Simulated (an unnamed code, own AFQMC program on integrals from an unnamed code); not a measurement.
**BGeH₄ (quartet): quantum Monte Carlo beside coupled cluster, 6-31G**

Aim: compute BGeH₄ (quartet) with auxiliary-field quantum Monte Carlo on the same integrals as coupled cluster, and set the energies side by side.

Method: 6-31G, frozen cores; program: unnamed code, Gaussian basis, and an in-house AFQMC program on its integrals; all values are calculated.

The runs, in order: PBE (unrestricted); CCSD(T) on UHF; r2SCAN (unrestricted); PBE0 (unrestricted); B3LYP (unrestricted); CCSDT(Q) on UHF; wB97M-V (unrestricted); B2PLYP (unrestricted); CCSD(T) on UHF; CCSD(T) on UHF; PBE (unrestricted); r2SCAN (unrestricted); PBE0 (unrestricted); B3LYP (unrestricted); wB97M-V (unrestricted); B2PLYP (unrestricted); Phaseless AFQMC, CISD trial on UHF; Phaseless AFQMC, single-determinant trial on UHF; Free-projection AFQMC, CISD trial on UHF.

## (1) What is computed

The geometry is a PBE0/def2-TZVP stationary point (not a proven minimum) of the parent state, kept for this charge and spin. No spin-orbit coupling is included. The filled d shell of Ge may be among the frozen orbitals whatever the setting's name suggests; the logs give the count.

6 atoms, charge 0, spin multiplicity 4.

Atoms are counted from 1 here; the program's logs count them from 0.

Bond lengths: Ge1–B2 1.974 Å, Ge1–H3 1.536 Å, Ge1–H4 1.536 Å, B2–H5 1.193 Å, B2–H6 1.193 Å. Angles: B2–Ge1–H3 125.2°, B2–Ge1–H4 125.2°, H3–Ge1–H4 109.7°, Ge1–B2–H5 119.1°, Ge1–B2–H6 119.1°, H5–B2–H6 121.9°.

## (2) PBE (unrestricted)

in.yaml reads:

```yaml
crystal:
  periodic: [false, false, false]
  atoms:
    - {symbol: Ge, position_ang: [0.000000, 0.000000, 0.282333]}
    - {symbol: B, position_ang: [0.000000, 0.000000, -1.691224]}
    - {symbol: H, position_ang: [0.000000, 1.255258, 1.166980]}
    - {symbol: H, position_ang: [0.000000, -1.255258, 1.166980]}
    - {symbol: H, position_ang: [0.000000, 1.042369, -2.270633]}
    - {symbol: H, position_ang: [0.000000, -1.042369, -2.270633]}
basis:
  gaussian: {orbitals: 6-31G}
magnetization: {spin_polarized: true, initial_magnetization: 3}
hamiltonian: {xc: {name: PBE}}
output: {orbitals: {seedname: orbitals}}
```

On the command line:

```console
> dft run in.yaml --threads 1 --pin off --events-out ev --progress --plain --max-ram 8192MiB --backend cpu
```

What it wrote:

```text
Functional definition: PBE
  name "PBE"
  cite "Perdew, Burke & Ernzerhof, Phys. Rev. Lett. 77, 3865 (1996) doi:10.1103/PhysRevLett.77.3865"
  parent pbe
  parameter kappa = 0.804
  parameter beta = 0.06672455060314922
  exchange = pbe_x(kappa = kappa, mu = beta*pi^2/3)
  correlation = pbe_c(beta = beta)
504 factors; integrals over basis functions are off by at most 4.4e-4 eV
mean field evaluation 1: about -57230.9671 eV, gradient 1.7e1 eV
mean field evaluation 2: about -57228.0287 eV, gradient 2.3e1 eV
mean field evaluation 4: about -57232.6194 eV, gradient 1.3e0 eV
mean field evaluation 8: about -57232.6241 eV, gradient 5.6e-2 eV
mean field evaluation 16: about -57231.5510 eV, gradient 5.9e0 eV
mean field evaluation 32: about -57230.5224 eV, gradient 2.4e-5 eV
mean field evaluation 64: about -57229.9685 eV, gradient 2.1e-1 eV
mean field -57232.62414323 eV, -2103.2601435978 hartree, gradient 5.3e-5 eV, S^2 3.754361; 10 other end points of the search recorded, 0 dependent functions left out
reference -57232.62418308 eV, -2103.2601450622 hartree; 22, 19 occupied and 24, 27 virtual orbitals, 504 factors
Total energy: -57232.62418308 eV, -2103.2601450622 hartree
```

Run time: 3.9 s. Hardware: 1 thread of AMD EPYC 7R13 (Zen 3), shared host.

From the report: ⟨S²⟩ of the determinant 3.754 (pure quartet: 3.75).

## (3) CCSD(T) on UHF

Changes to in.yaml since step 2:

```diff
@@ -12,3 +12,2 @@
 magnetization: {spin_polarized: true, initial_magnetization: 3}
-hamiltonian: {xc: {name: PBE}}
-output: {orbitals: {seedname: orbitals}}
+correlation: {method: ccsd_t, electrons: outside_noble_gas, hamiltonian_folder: ham}
```

On the command line:

```console
> dft run in.yaml --threads 1 --pin off --events-out ev --progress --plain --max-ram 24576MiB --backend cuda --devices 0, --max-vram 18GiB
```

What it wrote, shortened:

```text
Functional definition: HF
  name "HF"
  cite "Fock, Z. Phys. 61, 126 (1930) doi:10.1007/BF01340294"
  parent pbe
[...]
504 factors; integrals over basis functions are off by at most 4.4e-4 eV
[...]
mean field -57192.04706314 eV, -2101.7689634085 hartree, gradient 1.4e-6 eV, S^2 3.763994; 5 other end points of the search recorded, 0 dependent functions left out
determinant -57192.04706314 eV, -2101.7689634085 hartree, with singles and doubles -57195.39479488 eV, -2101.8919902807 hartree
determinant -57190.69738487 eV, -2101.7193636471 hartree, with singles and doubles -57194.14514319 eV, -2101.8460664283 hartree
determinant -57189.30084980 eV, -2101.6680419296 hartree, with singles and doubles -57192.90604621 eV, -2101.8005304543 hartree
determinant -57188.55115359 eV, -2101.6404911021 hartree, with singles and doubles -57192.49707653 eV, -2101.7855010955 hartree
15 core orbitals not correlated: weight in the atoms' cores, before any rotation towards them, 0.998 or more for the frozen orbitals, at most 0.001 for the correlated occupied ones
reference -57192.04706314 eV, -2101.7689634085 hartree; 7, 4 occupied and 24, 27 virtual orbitals, 504 factors
second order -2.46174288 eV of doubles, -0.00000000 eV of singles
cycle   1  -3.35457513 eV  change   -1.4e-1 eV  update   1.7e-2
[...]
cycle   8  -3.37191347 eV  change   -2.7e-6 eV  update   1.0e-5
perturbative correction -0.06177302 eV, -0.0022701165 hartree
Total energy: -57195.48074963 eV, -2101.8951490596 hartree
```

Run time: 7.5 s. Hardware: 1 × NVIDIA H100 80GB HBM3 with 1 thread of AMD EPYC 7R13 (Zen 3), shared host.

From the report: ⟨S²⟩ of the determinant 3.764 (pure quartet: 3.75); correlation -3.4337 eV; T1 0.014; largest double amplitude 0.04.

This run also writes the integrals to the folder ham.

## (4) r2SCAN (unrestricted)

Changes to in.yaml since step 3:

```diff
@@ -12,2 +12,2 @@
 magnetization: {spin_polarized: true, initial_magnetization: 3}
-correlation: {method: ccsd_t, electrons: outside_noble_gas, hamiltonian_folder: ham}
+hamiltonian: {xc: {name: r2SCAN}}
```

On the command line:

```console
> dft run in.yaml --threads 1 --pin off --events-out ev --progress --plain --max-ram 8192MiB --backend cpu
```

What it wrote, shortened:

```text
Functional definition: r2SCAN
  name "r2SCAN"
  cite "Furness, Kaplan, Ning, Perdew & Sun, J. Phys. Chem. Lett. 11, 8208 (2020) doi:10.1021/acs.jpclett.0c02405"
  cite "Furness, Kaplan, Ning, Perdew & Sun, J. Phys. Chem. Lett. 11, 9248 (2020) doi:10.1021/acs.jpclett.0c03077"
  parent r2scan
[...]
504 factors; integrals over basis functions are off by at most 4.4e-4 eV
[...]
mean field -57241.64692679 eV, -2103.5917247777 hartree, gradient 3.6e-5 eV, S^2 3.758809; 4 other end points of the search recorded, 0 dependent functions left out
reference -57241.64694023 eV, -2103.5917252716 hartree; 22, 19 occupied and 24, 27 virtual orbitals, 504 factors
Total energy: -57241.64694023 eV, -2103.5917252716 hartree
```

It took 4.3 s on 1 thread of AMD EPYC 7R13 (Zen 3), shared host.

From the report: ⟨S²⟩ of the determinant 3.759 (pure quartet: 3.75).

## (5) PBE0 (unrestricted)

Changes to in.yaml since step 4:

```diff
@@ -12,2 +12,3 @@
 magnetization: {spin_polarized: true, initial_magnetization: 3}
-hamiltonian: {xc: {name: r2SCAN}}
+hamiltonian: {xc: {name: PBE0}}
+output: {orbitals: {seedname: orbitals}}
```

Same command.

What it wrote:

```text
Functional definition: PBE0
  name "PBE0"
  cite "Adamo & Barone, J. Chem. Phys. 110, 6158 (1999) doi:10.1063/1.478522"
  cite "Perdew, Burke & Ernzerhof, Phys. Rev. Lett. 77, 3865 (1996) doi:10.1103/PhysRevLett.77.3865"
  parent pbe
  parameter a = 0.25
  parameter kappa = 0.804
  parameter beta = 0.06672455060314922
  exchange = (1 - a)*pbe_x(kappa = kappa, mu = beta*pi^2/3) + a*exact_x
  correlation = pbe_c(beta = beta)
504 factors; integrals over basis functions are off by at most 4.4e-4 eV
mean field evaluation 1: about -57233.5395 eV, gradient 1.2e1 eV
mean field evaluation 2: about -57233.9075 eV, gradient 9.8e0 eV
mean field evaluation 4: about -57234.3896 eV, gradient 8.8e-1 eV
mean field evaluation 8: about -57234.4483 eV, gradient 3.9e-2 eV
mean field evaluation 16: about -57234.4484 eV, gradient 2.0e-5 eV
mean field -57234.44837585 eV, -2103.3271829102 hartree, gradient 2.0e-5 eV, S^2 3.754729; 1 other end points of the search recorded, 0 dependent functions left out
reference -57234.44840584 eV, -2103.3271840121 hartree; 22, 19 occupied and 24, 27 virtual orbitals, 504 factors
Total energy: -57234.44840584 eV, -2103.3271840121 hartree
```

It took 1.5 s on 1 thread of AMD EPYC 7R13 (Zen 3), shared host.

From the report: ⟨S²⟩ of the determinant 3.755 (pure quartet: 3.75).

## (6) B3LYP (unrestricted)

Changes to in.yaml since step 5:

```diff
@@ -12,3 +12,2 @@
 magnetization: {spin_polarized: true, initial_magnetization: 3}
-hamiltonian: {xc: {name: PBE0}}
-output: {orbitals: {seedname: orbitals}}
+hamiltonian: {xc: {name: B3LYP}}
```

Same command.

What it wrote, shortened:

```text
Functional definition: B3LYP
  name "B3LYP"
  cite "Stephens, Devlin, Chabalowski & Frisch, J. Phys. Chem. 98, 11623 (1994) doi:10.1021/j100096a001"
  cite "Becke, Phys. Rev. A 38, 3098 (1988) doi:10.1103/PhysRevA.38.3098"
  cite "Lee, Yang & Parr, Phys. Rev. B 37, 785 (1988) doi:10.1103/PhysRevB.37.785"
  cite "Vosko, Wilk & Nusair, Can. J. Phys. 58, 1200 (1980) doi:10.1139/p80-159"
[...]
504 factors; integrals over basis functions are off by at most 4.4e-4 eV
[...]
mean field -57244.03980474 eV, -2103.6796614206 hartree, gradient 6.1e-5 eV, S^2 3.753141; 1 other end points of the search recorded, 0 dependent functions left out
reference -57244.04003416 eV, -2103.6796698513 hartree; 22, 19 occupied and 24, 27 virtual orbitals, 504 factors
Total energy: -57244.04003416 eV, -2103.6796698513 hartree
```

Wall time 1.5 s (1 thread of AMD EPYC 7R13 (Zen 3), shared host).

From the report: ⟨S²⟩ of the determinant 3.753 (pure quartet: 3.75).

## (7) CCSDT(Q) on UHF

Changes to in.yaml since step 6:

```diff
@@ -12,2 +12,2 @@
 magnetization: {spin_polarized: true, initial_magnetization: 3}
-hamiltonian: {xc: {name: B3LYP}}
+correlation: {method: ccsdt_q, electrons: outside_noble_gas}
```

On the command line:

```console
> dft run in.yaml --threads 1 --pin off --events-out ev --progress --plain --max-ram 24576MiB --backend cuda --devices 0, --max-vram 18GiB
```

What it wrote, shortened:

```text
Functional definition: HF
  name "HF"
  cite "Fock, Z. Phys. 61, 126 (1930) doi:10.1007/BF01340294"
  parent pbe
[...]
889 factors; integrals over basis functions are off by at most 8.3e-8 eV
[...]
mean field -57192.04746113 eV, -2101.7689780343 hartree, gradient 2.3e-6 eV, S^2 3.763994; 5 other end points of the search recorded, 0 dependent functions left out
determinant -57192.04746113 eV, -2101.7689780343 hartree, with singles and doubles -57195.39521126 eV, -2101.8920055826 hartree
determinant -57190.69778024 eV, -2101.7193781767 hartree, with singles and doubles -57194.14555391 eV, -2101.8460815220 hartree
determinant -57189.30132860 eV, -2101.6680595255 hartree, with singles and doubles -57192.90651592 eV, -2101.8005477156 hartree
determinant -57188.55154243 eV, -2101.6405053917 hartree, with singles and doubles -57192.49749111 eV, -2101.7855163313 hartree
15 core orbitals not correlated: weight in the atoms' cores, before any rotation towards them, 0.998 or more for the frozen orbitals, at most 0.001 for the correlated occupied ones
reference -57192.04746113 eV, -2101.7689780343 hartree; 7, 4 occupied and 24, 27 virtual orbitals, 889 factors
second order -2.46177746 eV of doubles, -0.00000000 eV of singles
cycle   1  -3.04393692 eV  change   -5.8e-1 eV  update   7.0e-2
[...]
cycle  15  -3.45459682 eV  change    6.9e-7 eV  update   3.9e-7
perturbative correction -0.00175373 eV, -0.0000644484 hartree
Total energy: -57195.50381167 eV, -2101.8959965740 hartree
```

Run time: 8.5 s. Hardware: 1 × NVIDIA H100 80GB HBM3 with 1 thread of AMD EPYC 7R13 (Zen 3), shared host.

From the report: ⟨S²⟩ of the determinant 3.764 (pure quartet: 3.75); correlation -3.4564 eV; T1 0.014; largest double amplitude 0.05.

## (8) wB97M-V (unrestricted)

Changes to in.yaml since step 7:

```diff
@@ -12,2 +12,3 @@
 magnetization: {spin_polarized: true, initial_magnetization: 3}
-correlation: {method: ccsdt_q, electrons: outside_noble_gas}
+hamiltonian: {xc: {name: wB97M-V}}
+output: {orbitals: {seedname: orbitals}}
```

On the command line:

```console
> dft run in.yaml --threads 1 --pin off --events-out ev --progress --plain --max-ram 8192MiB --backend cpu
```

What it wrote, shortened:

```text
Functional definition: wB97M-V
  name "wB97M-V"
  cite "Mardirossian & Head-Gordon, J. Chem. Phys. 144, 214110 (2016) doi:10.1063/1.4952647"
  cite "Becke, J. Chem. Phys. 107, 8554 (1997) doi:10.1063/1.475007"
  cite "Vydrov & Van Voorhis, J. Chem. Phys. 133, 244103 (2010) doi:10.1063/1.3521275"
  # Of w^i u^j: cxij and so on, Table III.
[...]
  gx(w, u) = 1 - cx + cx01*u + cx10*w
  gss(w, u) = css00 + css04*u^4 + css10*w + css20*w^2 + css43*w^4*u^3
  gos(w, u) = cos00 + cos10*w + (cos20 + cos21*u)*w^2 + (cos60 + cos61*u)*w^6
[...]
      + integral(e_c_pw_mod_opposite_spin*gos(b97_w_opposite, b97_u_opposite)) + vv10(b, c)
504 factors; integrals over basis functions are off by at most 4.4e-4 eV
155 factors; integrals over basis functions are off by at most 1.1e-5 eV
[...]
mean field -57238.42628816 eV, -2103.4733684910 hartree, gradient 7.1e-5 eV, S^2 3.752291; 1 other end points of the search recorded, 0 dependent functions left out
reference -57238.42632755 eV, -2103.4733699384 hartree; 22, 19 occupied and 24, 27 virtual orbitals, 504 factors
Total energy: -57238.42632755 eV, -2103.4733699384 hartree
```

It took 5.5 s on 1 thread of AMD EPYC 7R13 (Zen 3), shared host.

From the report: ⟨S²⟩ of the determinant 3.752 (pure quartet: 3.75).

## (9) B2PLYP (unrestricted)

Changes to in.yaml since step 8:

```diff
@@ -12,3 +12,3 @@
 magnetization: {spin_polarized: true, initial_magnetization: 3}
-hamiltonian: {xc: {name: wB97M-V}}
-output: {orbitals: {seedname: orbitals}}
+hamiltonian: {xc: {name: B2PLYP}}
+correlation: {electrons: outside_noble_gas}
```

The command is unchanged.

What it wrote, shortened:

```text
Functional definition: B2PLYP
  name "B2PLYP"
  cite "Grimme, J. Chem. Phys. 124, 034108 (2006) doi:10.1063/1.2148954"
  cite "Becke, Phys. Rev. A 38, 3098 (1988) doi:10.1103/PhysRevA.38.3098"
  cite "Lee, Yang & Parr, Phys. Rev. B 37, 785 (1988) doi:10.1103/PhysRevB.37.785"
[...]
504 factors; integrals over basis functions are off by at most 4.4e-4 eV
[...]
mean field -57228.45851919 eV, -2103.1070597377 hartree, gradient 3.1e-6 eV, S^2 3.755021; 2 other end points of the search recorded, 0 dependent functions left out
15 core orbitals not correlated: weight in the atoms' cores, before any rotation towards them, 0.997 or more for the frozen orbitals, at most 0.001 for the correlated occupied ones
reference -57228.45866468 eV, -2103.1070650846 hartree; 7, 4 occupied and 24, 27 virtual orbitals, 504 factors
second order -3.20113070 eV of doubles, -0.00000000 eV of singles
Total energy: -57229.32296997 eV, -2103.1388277181 hartree
```

It took 1.7 s on 1 thread of AMD EPYC 7R13 (Zen 3), shared host.

From the report: ⟨S²⟩ of the determinant 3.755 (pure quartet: 3.75).

## (10) CCSD(T) on UHF

Changes to in.yaml since step 9:

```diff
@@ -10,5 +10,4 @@
 basis:
-  gaussian: {orbitals: 6-31G}
+  gaussian: {orbitals: def2-TZVPP}
 magnetization: {spin_polarized: true, initial_magnetization: 3}
-hamiltonian: {xc: {name: B2PLYP}}
-correlation: {electrons: outside_noble_gas}
+correlation: {method: ccsd_t, electrons: outside_noble_gas}
```

On the command line:

```console
> dft run in.yaml --threads 1 --pin off --events-out ev --progress --plain --max-ram 24576MiB --backend cuda --devices 0, --max-vram 18GiB
```

What it wrote, shortened:

```text
Functional definition: HF
  name "HF"
  cite "Fock, Z. Phys. 61, 126 (1930) doi:10.1007/BF01340294"
  parent pbe
[...]
811 factors; integrals over basis functions are off by at most 9.6e-4 eV
[...]
mean field -57202.30467969 eV, -2102.1459238637 hartree, gradient 3.3e-6 eV, S^2 3.767595; 6 other end points of the search recorded, 0 dependent functions left out
determinant -57202.30467969 eV, -2102.1459238637 hartree, with singles and doubles -57208.88747316 eV, -2102.3878370619 hartree
determinant -57200.87497127 eV, -2102.0933830487 hartree, with singles and doubles -57207.59832475 eV, -2102.3404617318 hartree
determinant -57200.02532875 eV, -2102.0621592617 hartree, with singles and doubles -57206.63375788 eV, -2102.3050145530 hartree
determinant -57199.95691463 eV, -2102.0596450894 hartree, with singles and doubles -57207.42202478 eV, -2102.3339828273 hartree
determinant -57199.12668324 eV, -2102.0291346483 hartree, with singles and doubles -57205.82672001 eV, -2102.2753564585 hartree
determinant -57198.84055220 eV, -2102.0186195267 hartree, with singles and doubles -57206.24440911 eV, -2102.2907062496 hartree
15 core orbitals not correlated: weight in the atoms' cores, before any rotation towards them, 0.999 or more for the frozen orbitals, at most 0.000 for the correlated occupied ones
reference -57202.30467969 eV, -2102.1459238637 hartree; 7, 4 occupied and 113, 116 virtual orbitals, 811 factors
second order -5.37771508 eV of doubles, -0.00000000 eV of singles
cycle   1  -6.42169914 eV  change   -5.1e-1 eV  update   2.1e-2
[...]
cycle   9  -6.43881088 eV  change    6.9e-6 eV  update   1.2e-5
perturbative correction -0.22031257 eV, -0.0080963376 hartree
Total energy: -57208.96380314 eV, -2102.3906421368 hartree
```

Wall time 8 s (1 × NVIDIA H100 80GB HBM3 with 1 thread of AMD EPYC 7R13 (Zen 3), shared host).

From the report: ⟨S²⟩ of the determinant 3.768 (pure quartet: 3.75); correlation -6.6591 eV; T1 0.021; largest double amplitude 0.04.

## (11) CCSD(T) on UHF

Changes to in.yaml since step 10:

```diff
@@ -10,3 +10,3 @@
 basis:
-  gaussian: {orbitals: def2-TZVPP}
+  gaussian: {orbitals: "def2-QZVPP.json"}
 magnetization: {spin_polarized: true, initial_magnetization: 3}
```

Launched as before.

What it wrote, shortened:

```text
Functional definition: HF
  name "HF"
  cite "Fock, Z. Phys. 61, 126 (1930) doi:10.1007/BF01340294"
  parent pbe
[...]
1651 factors; integrals over basis functions are off by at most 7.5e-4 eV
[...]
mean field -57203.51652008 eV, -2102.1904581767 hartree, gradient 3.7e-6 eV, S^2 3.767838; 6 other end points of the search recorded, 0 dependent functions left out
determinant -57203.51652008 eV, -2102.1904581767 hartree, with singles and doubles -57210.44033305 eV, -2102.4449036104 hartree
determinant -57202.08364469 eV, -2102.1378009775 hartree, with singles and doubles -57209.16758297 eV, -2102.3981309076 hartree
determinant -57201.30804591 eV, -2102.1092982482 hartree, with singles and doubles -57208.25807850 eV, -2102.3647072347 hartree
determinant -57201.16921469 eV, -2102.1041962949 hartree, with singles and doubles -57208.98717971 eV, -2102.3915012102 hartree
determinant -57200.35694964 eV, -2102.0743461049 hartree, with singles and doubles -57207.40810666 eV, -2102.3334713459 hartree
determinant -57200.04570179 eV, -2102.0629079573 hartree, with singles and doubles -57207.81429311 eV, -2102.3483984226 hartree
15 core orbitals not correlated: weight in the atoms' cores, before any rotation towards them, 0.999 or more for the frozen orbitals, at most 0.000 for the correlated occupied ones
reference -57203.51652008 eV, -2102.1904581767 hartree; 7, 4 occupied and 244, 247 virtual orbitals, 1651 factors
second order -5.70754045 eV of doubles, -0.00000000 eV of singles
cycle   1  -6.66214827 eV  change   -6.3e-1 eV  update   2.4e-2
[...]
cycle   9  -6.68880837 eV  change    8.9e-6 eV  update   1.3e-5
perturbative correction -0.24365897 eV, -0.0089543019 hartree
Total energy: -57210.44898742 eV, -2102.4452216525 hartree
```

Run time: 16 s. Hardware: 1 × NVIDIA H100 80GB HBM3 with 1 thread of AMD EPYC 7R13 (Zen 3), shared host.

From the report: ⟨S²⟩ of the determinant 3.768 (pure quartet: 3.75); correlation -6.9325 eV; T1 0.021; largest double amplitude 0.04.

## (12) PBE (unrestricted)

Changes to in.yaml since step 11:

```diff
@@ -10,4 +10,5 @@
 basis:
-  gaussian: {orbitals: "def2-QZVPP.json"}
+  gaussian: {orbitals: def2-TZVP}
 magnetization: {spin_polarized: true, initial_magnetization: 3}
-correlation: {method: ccsd_t, electrons: outside_noble_gas}
+hamiltonian: {xc: {name: PBE}}
+output: {orbitals: {seedname: orbitals}}
```

On the command line:

```console
> dft run in.yaml --threads 1 --pin off --events-out ev --progress --plain --max-ram 8192MiB --backend cpu
```

What it wrote, shortened:

```text
Functional definition: PBE
  name "PBE"
  cite "Perdew, Burke & Ernzerhof, Phys. Rev. Lett. 77, 3865 (1996) doi:10.1103/PhysRevLett.77.3865"
  parent pbe
[...]
703 factors; their error is unknown
[...]
mean field -57243.03845383 eV, -2103.6428624534 hartree, gradient 4.4e-5 eV, S^2 3.756162; 11 other end points of the search recorded, 0 dependent functions left out
reference -57243.03849517 eV, -2103.6428639723 hartree; 22, 19 occupied and 81, 84 virtual orbitals, 703 factors
Total energy: -57243.03849517 eV, -2103.6428639723 hartree
```

Run time: 13 s. Hardware: 1 thread of AMD EPYC 7R13 (Zen 3), shared host.

From the report: ⟨S²⟩ of the determinant 3.756 (pure quartet: 3.75).

## (13) r2SCAN (unrestricted)

Changes to in.yaml since step 12:

```diff
@@ -12,3 +12,2 @@
 magnetization: {spin_polarized: true, initial_magnetization: 3}
-hamiltonian: {xc: {name: PBE}}
-output: {orbitals: {seedname: orbitals}}
+hamiltonian: {xc: {name: r2SCAN}}
```

Launched as before.

What it wrote, shortened:

```text
Functional definition: r2SCAN
  name "r2SCAN"
  cite "Furness, Kaplan, Ning, Perdew & Sun, J. Phys. Chem. Lett. 11, 8208 (2020) doi:10.1021/acs.jpclett.0c02405"
  cite "Furness, Kaplan, Ning, Perdew & Sun, J. Phys. Chem. Lett. 11, 9248 (2020) doi:10.1021/acs.jpclett.0c03077"
  parent r2scan
[...]
703 factors; their error is unknown
[...]
mean field -57252.31053932 eV, -2103.9836053101 hartree, gradient 3.7e-5 eV, S^2 3.762257; 4 other end points of the search recorded, 0 dependent functions left out
reference -57252.31055419 eV, -2103.9836058566 hartree; 22, 19 occupied and 81, 84 virtual orbitals, 703 factors
Total energy: -57252.31055419 eV, -2103.9836058566 hartree
```

It took 13 s on 1 thread of AMD EPYC 7R13 (Zen 3), shared host.

From the report: ⟨S²⟩ of the determinant 3.762 (pure quartet: 3.75).

(Continued in part 2 of 2.)
